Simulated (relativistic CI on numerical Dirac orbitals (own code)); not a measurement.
**Ions with 42 electrons, Hs⁶⁶⁺ to Fl⁷²⁺: levels along an isoelectronic sequence**

Aim: follow the lowest levels of 42-electron ions as the nuclear charge grows, with one list of configurations.

The numbers are computed with relativistic CI on numerical Dirac orbitals (own code) version 4 (Dirac-Coulomb-Breit CI, KLI orbitals optimised for each configuration, model QED (radiative potential, 1s self-energy scaled to tabulated hydrogen-like ionisation energies)), except any that are marked as measured or tabulated.

## Step 1: The system

* electrons: 42
* ions: Hs⁶⁶⁺, Mt⁶⁷⁺, Ds⁶⁸⁺, Rg⁶⁹⁺, Cn⁷⁰⁺, Fl⁷²⁺
* configurations: [Kr] 4d6; [Kr] 4d5 5s; [Ar] 3d10 4s2 4p5 4d7; [Ar] 3d10 4s 4p6 4d7; [Kr] 4d5 5p; [Kr] 4d4 5s2; [Kr] 4d3 5s2 5p

## Step 2: Hs⁶⁶⁺ (Z = 108)

Settings of the run:

```ini
atom Hs  Z=108  charge=66  electrons=42
nucleus A=269  rms_radius_fm=5.9666
hamiltonian dirac-coulomb  breit=on  qed=on  c_scale=1
orbitals kli  potential=per-configuration
slater_scale 1
correlation none
mixing on
configurations
  [Kr] 4d6
  [Kr] 4d5 5s
  [Ar] 3d10 4s2 4p5 4d7
  [Ar] 3d10 4s 4p6 4d7
  [Kr] 4d5 5p
  [Kr] 4d4 5s2
  [Kr] 4d3 5s2 5p
end
```

Started as:

```console
$ python run_levels.py task.json out
```

One command runs all members of the session, one after another, from task.json.

The program writes no log. Results of the run, from its result record (rounded, main fields):

```text
{
  "status": "converged",
  "levels [i, E_cm, J2, conf, term, w_term, jj, w_jj, g, tau_s]": [
    [0, 0, 8, "4s2 4p6 4d6", "3F", 0.4281, "4d5/2^2", 0.9971, 1.206, "-"],
    [1, 44899.487, 4, "4s2 4p6 4d6", "3P", 0.3514, "4d5/2^2", 0.9956, 1.218, 45.34],
    [2, 161638.42, 0, "4s2 4p6 4d6", "3P", 0.5952, "4d5/2^2", 0.9897, "-", 0.09863],
    [3, 998761.41, 6, "4s2 4p6 4d6", "5D", 0.5239, "4d3/2^3 4d5/2^3", 0.9962, 1.298, 4.121e-08],
    [4, 1000758.2, 8, "4s2 4p6 4d6", "5D", 0.4671, "4d3/2^3 4d5/2^3", 0.9961, 1.186, 4.783e-08],
    [5, 1027003.2, 2, "4s2 4p6 4d6", "5D", 0.3912, "4d3/2^3 4d5/2^3", 0.9965, 1.197, 3.527e-08],
    [6, 1048093.9, 10, "4s2 4p6 4d6", "3G", 0.6289, "4d3/2^3 4d5/2^3", 0.9998, 1.127, 2.186e-07],
    [7, 1050226.3, 12, "4s2 4p6 4d6", "3H", 0.6243, "4d3/2^3 4d5/2^3", 0.9994, 1.092, 0.0001932],
    [8, 1087536.8, 4, "4s2 4p6 4d6", "3F", 0.4594, "4d3/2^3 4d5/2^3", 0.9956, 1.009, 7.697e-08],
    [9, 1098165.9, 6, "4s2 4p6 4d6", "3D", 0.3476, "4d3/2^3 4d5/2^3", 0.9978, 1.07, 1.381e-07],
    [10, 1141469.1, 0, "4s2 4p6 4d6", "3P", 0.5227, "4d3/2^3 4d5/2^3", 0.9856, "-", 5.973e-06],
    [11, 1178731.9, 2, "4s2 4p6 4d6", "3P", 0.7571, "4d3/2^3 4d5/2^3", 0.9971, 1.293, 9.701e-08],
    [12, 1180723.2, 8, "4s2 4p6 4d6", "1G", 0.5065, "4d3/2^3 4d5/2^3", 0.9959, 1.05, 3.384e-06],
    [13, 1186107.2, 6, "4s2 4p6 4d6", "3F", 0.5884, "4d3/2^3 4d5/2^3", 0.9996, 1.054, 2.14e-07],
    [14, 1188942.6, 4, "4s2 4p6 4d6", "1D", 0.3119, "4d3/2^3 4d5/2^3", 0.9888, 1.116, 6.314e-07],
    [15, 2027054.2, 4, "4s2 4p6 4d6", "5D", 0.6618, "4d3/2^2 4d5/2^4", 0.9962, 1.41, 2.109e-08],
    [16, 2040666.7, 0, "4s2 4p6 4d6", "5D", 0.6725, "4d3/2^2 4d5/2^4", 0.9966, "-", 1.871e-08],
    [17, 2060113, 8, "4s2 4p6 4d6", "3H", 0.4172, "4d3/2^2 4d5/2^4", 0.9981, 1.107, 2.774e-08],
    [18, 2073163.3, 6, "4s2 4p6 4d6", "5D", 0.3843, "4d3/2^2 4d5/2^4", 0.993, 1.199, 2.854e-08],
    [19, 2086914.2, 10, "4s2 4p6 4d6", "3H", 0.6289, "4d3/2^2 4d5/2^4", 0.9998, 1.083, 4.543e-08],
    "... 20 more rows left out ..."
  ],
  "lines, the strongest and those to the lowest levels [upper, lower, type, S_au, A_per_s, branching]": [
    [3, 0, "M1", 4.588, 1.761e+07, 0.7259],
    [3, 1, "M1", 1.981, 6.625e+06, 0.273],
    [4, 0, "M1", 6.957, 2.09e+07, 0.9994],
    [5, 1, "M1", 2.866, 2.441e+07, 0.8607],
    [6, 0, "M1", 1.607, 4.537e+06, 0.9919],
    [8, 1, "M1", 2.118, 1.295e+07, 0.9968],
    [9, 0, "M1", 0.9893, 5.048e+06, 0.6973],
    [9, 1, "M1", 0.4707, 2.119e+06, 0.2927],
    [11, 2, "M1", 1.026, 9.704e+06, 0.9414],
    [13, 1, "M1", 0.4558, 2.611e+06, 0.5587]
  ],
  "n_levels_all": 614,
  "total_energy [Ha]": -39054.718188,
  "configurations [conf, odd, states, E_av_cm, breit_Ha, qed_Ha, corr_Ha]": [
    ["4s2 4p6 4d6", 0, 210, 1.71603e+06, 66.47, 49.56, "-"],
    ["4s2 4p6 4d5 5s", 0, 504, 1.20998e+07, 66.45, 49.66, "-"],
    ["4s2 4p5 4d7", 1, 720, 6.88857e+06, 66.29, 49.5, "-"],
    ["4s 4p6 4d7", 0, 240, 1.25718e+07, 66.31, 49.31, "-"],
    ["4s2 4p6 4d5 5p", 1, 1512, 1.46189e+07, 66.46, 49.58, "-"],
    ["4s2 4p6 4d4 5s2", 0, 210, 2.25964e+07, 66.44, 49.77, "-"],
    ["4s2 4p6 4d3 5s2 5p", 1, 720, 3.56401e+07, 66.43, 49.8, "-"]
  ]
}
```

Wall time 0.53 s (1 thread of Intel Xeon Platinum 8375C at 2.90GHz (Ice Lake), shared host).

## Step 3: Mt⁶⁷⁺ (Z = 109)

Settings: those of step 2 with these lines changed.

```diff
@@ -1,3 +1,3 @@
-atom Hs  Z=108  charge=66  electrons=42
-nucleus A=269  rms_radius_fm=5.9666
+atom Mt  Z=109  charge=67  electrons=42
+nucleus A=277  rms_radius_fm=6.0196
 hamiltonian dirac-coulomb  breit=on  qed=on  c_scale=1
```

Result record:

```text
{
  "status": "converged",
  "levels [i, E_cm, J2, conf, term, w_term, jj, w_jj, g, tau_s]": [
    [0, 0, 8, "4s2 4p6 4d6", "3F", 0.4284, "4d5/2^2", 0.9973, 1.205, "-"],
    [1, 45598.756, 4, "4s2 4p6 4d6", "3P", 0.3504, "4d5/2^2", 0.9959, 1.216, 43.98],
    [2, 164081.17, 0, "4s2 4p6 4d6", "3P", 0.596, "4d5/2^2", 0.9904, "-", 0.09581],
    [3, 1048036.8, 6, "4s2 4p6 4d6", "5D", 0.5218, "4d3/2^3 4d5/2^3", 0.9964, 1.297, 3.573e-08],
    [4, 1049868.2, 8, "4s2 4p6 4d6", "5D", 0.4672, "4d3/2^3 4d5/2^3", 0.9963, 1.185, 4.15e-08],
    [5, 1076682.2, 2, "4s2 4p6 4d6", "5D", 0.3895, "4d3/2^3 4d5/2^3", 0.9967, 1.195, 3.055e-08],
    [6, 1097705.8, 10, "4s2 4p6 4d6", "3G", 0.6293, "4d3/2^3 4d5/2^3", 0.9998, 1.126, 1.898e-07],
    [7, 1099804.3, 12, "4s2 4p6 4d6", "3H", 0.6235, "4d3/2^3 4d5/2^3", 0.9994, 1.092, 0.00016],
    [8, 1137823.4, 4, "4s2 4p6 4d6", "3F", 0.4591, "4d3/2^3 4d5/2^3", 0.9959, 1.01, 6.69e-08],
    [9, 1148559.4, 6, "4s2 4p6 4d6", "3D", 0.3481, "4d3/2^3 4d5/2^3", 0.998, 1.07, 1.205e-07],
    [10, 1192335.8, 0, "4s2 4p6 4d6", "3P", 0.5196, "4d3/2^3 4d5/2^3", 0.9865, "-", 5.125e-06],
    [11, 1230306.3, 2, "4s2 4p6 4d6", "3P", 0.7589, "4d3/2^3 4d5/2^3", 0.9973, 1.294, 8.413e-08],
    [12, 1232196.4, 8, "4s2 4p6 4d6", "1G", 0.5079, "4d3/2^3 4d5/2^3", 0.9962, 1.049, 2.97e-06],
    [13, 1237584.6, 6, "4s2 4p6 4d6", "3F", 0.589, "4d3/2^3 4d5/2^3", 0.9996, 1.053, 1.87e-07],
    "... 26 more rows left out ..."
  ],
  "n_levels_all": 614,
  "total_energy [Ha]": -39989.627698,
  "configurations [conf, odd, states, E_av_cm, breit_Ha, qed_Ha, corr_Ha]": [
    ["4s2 4p6 4d6", 0, 210, 1.7961e+06, 68.88, 51.33, "-"],
    ["4s2 4p6 4d5 5s", 0, 504, 1.23894e+07, 68.86, 51.44, "-"],
    ["4s2 4p5 4d7", 1, 720, 7.14617e+06, 68.7, 51.27, "-"],
    ["4s 4p6 4d7", 0, 240, 1.30759e+07, 68.71, 51.07, "-"],
    ["4s2 4p6 4d5 5p", 1, 1512, 1.50202e+07, 68.87, 51.36, "-"],
    ["4s2 4p6 4d4 5s2", 0, 210, 2.30961e+07, 68.85, 51.55, "-"],
    ["4s2 4p6 4d3 5s2 5p", 1, 720, 3.64617e+07, 68.84, 51.58, "-"]
  ]
}
```

Run time: 0.52 s. Hardware: 1 thread of Intel Xeon Platinum 8375C at 2.90GHz (Ice Lake), shared host.

## Step 4: Ds⁶⁸⁺ (Z = 110)

Settings: those of step 3 with these lines changed.

```diff
@@ -1,3 +1,3 @@
-atom Mt  Z=109  charge=67  electrons=42
-nucleus A=277  rms_radius_fm=6.0196
+atom Ds  Z=110  charge=68  electrons=42
+nucleus A=282  rms_radius_fm=6.0522
 hamiltonian dirac-coulomb  breit=on  qed=on  c_scale=1
```

Result record:

```text
{
  "status": "converged",
  "levels [i, E_cm, J2, conf, term, w_term, jj, w_jj, g, tau_s]": [
    [0, 0, 8, "4s2 4p6 4d6", "3F", 0.4287, "4d5/2^2", 0.9975, 1.204, "-"],
    [1, 46300.49, 4, "4s2 4p6 4d6", "3P", 0.3495, "4d5/2^2", 0.9962, 1.215, 42.67],
    [2, 166522.69, 0, "4s2 4p6 4d6", "3P", 0.5967, "4d5/2^2", 0.9911, "-", 0.09315],
    [3, 1099104.6, 6, "4s2 4p6 4d6", "5D", 0.5198, "4d3/2^3 4d5/2^3", 0.9967, 1.296, 3.103e-08],
    [4, 1100772, 8, "4s2 4p6 4d6", "5D", 0.4672, "4d3/2^3 4d5/2^3", 0.9966, 1.185, 3.607e-08],
    [5, 1128154.8, 2, "4s2 4p6 4d6", "5D", 0.3879, "4d3/2^3 4d5/2^3", 0.9969, 1.193, 2.652e-08],
    [6, 1149107.6, 10, "4s2 4p6 4d6", "3G", 0.6297, "4d3/2^3 4d5/2^3", 0.9999, 1.126, 1.651e-07],
    [7, 1151169.1, 12, "4s2 4p6 4d6", "3H", 0.6227, "4d3/2^3 4d5/2^3", 0.9994, 1.091, 0.0001328],
    [8, 1189903.9, 4, "4s2 4p6 4d6", "3F", 0.4589, "4d3/2^3 4d5/2^3", 0.9962, 1.01, 5.824e-08],
    [9, 1200744.3, 6, "4s2 4p6 4d6", "3D", 0.3486, "4d3/2^3 4d5/2^3", 0.9981, 1.07, 1.053e-07],
    [10, 1244998.6, 0, "4s2 4p6 4d6", "3P", 0.5167, "4d3/2^3 4d5/2^3", 0.9874, "-", 4.395e-06],
    [11, 1283676.2, 2, "4s2 4p6 4d6", "3P", 0.7606, "4d3/2^3 4d5/2^3", 0.9975, 1.296, 7.307e-08],
    [12, 1285458.9, 8, "4s2 4p6 4d6", "1G", 0.5092, "4d3/2^3 4d5/2^3", 0.9964, 1.049, 2.609e-06],
    [13, 1290856.8, 6, "4s2 4p6 4d6", "3F", 0.5895, "4d3/2^3 4d5/2^3", 0.9996, 1.053, 1.636e-07],
    "... 26 more rows left out ..."
  ],
  "n_levels_all": 614,
  "total_energy [Ha]": -40943.258635,
  "configurations [conf, odd, states, E_av_cm, breit_Ha, qed_Ha, corr_Ha]": [
    ["4s2 4p6 4d6", 0, 210, 1.87904e+06, 71.38, 53.14, "-"],
    ["4s2 4p6 4d5 5s", 0, 504, 1.26787e+07, 71.36, 53.25, "-"],
    ["4s2 4p5 4d7", 1, 720, 7.41371e+06, 71.18, 53.08, "-"],
    ["4s 4p6 4d7", 0, 240, 1.36014e+07, 71.19, 52.87, "-"],
    ["4s2 4p6 4d5 5p", 1, 1512, 1.54265e+07, 71.36, 53.17, "-"],
    ["4s2 4p6 4d4 5s2", 0, 210, 2.35924e+07, 71.34, 53.37, "-"],
    ["4s2 4p6 4d3 5s2 5p", 1, 720, 3.72819e+07, 71.33, 53.4, "-"]
  ]
}
```

It took 0.53 s on 1 thread of Intel Xeon Platinum 8375C at 2.90GHz (Ice Lake), shared host.

[end of part 1 of 2]
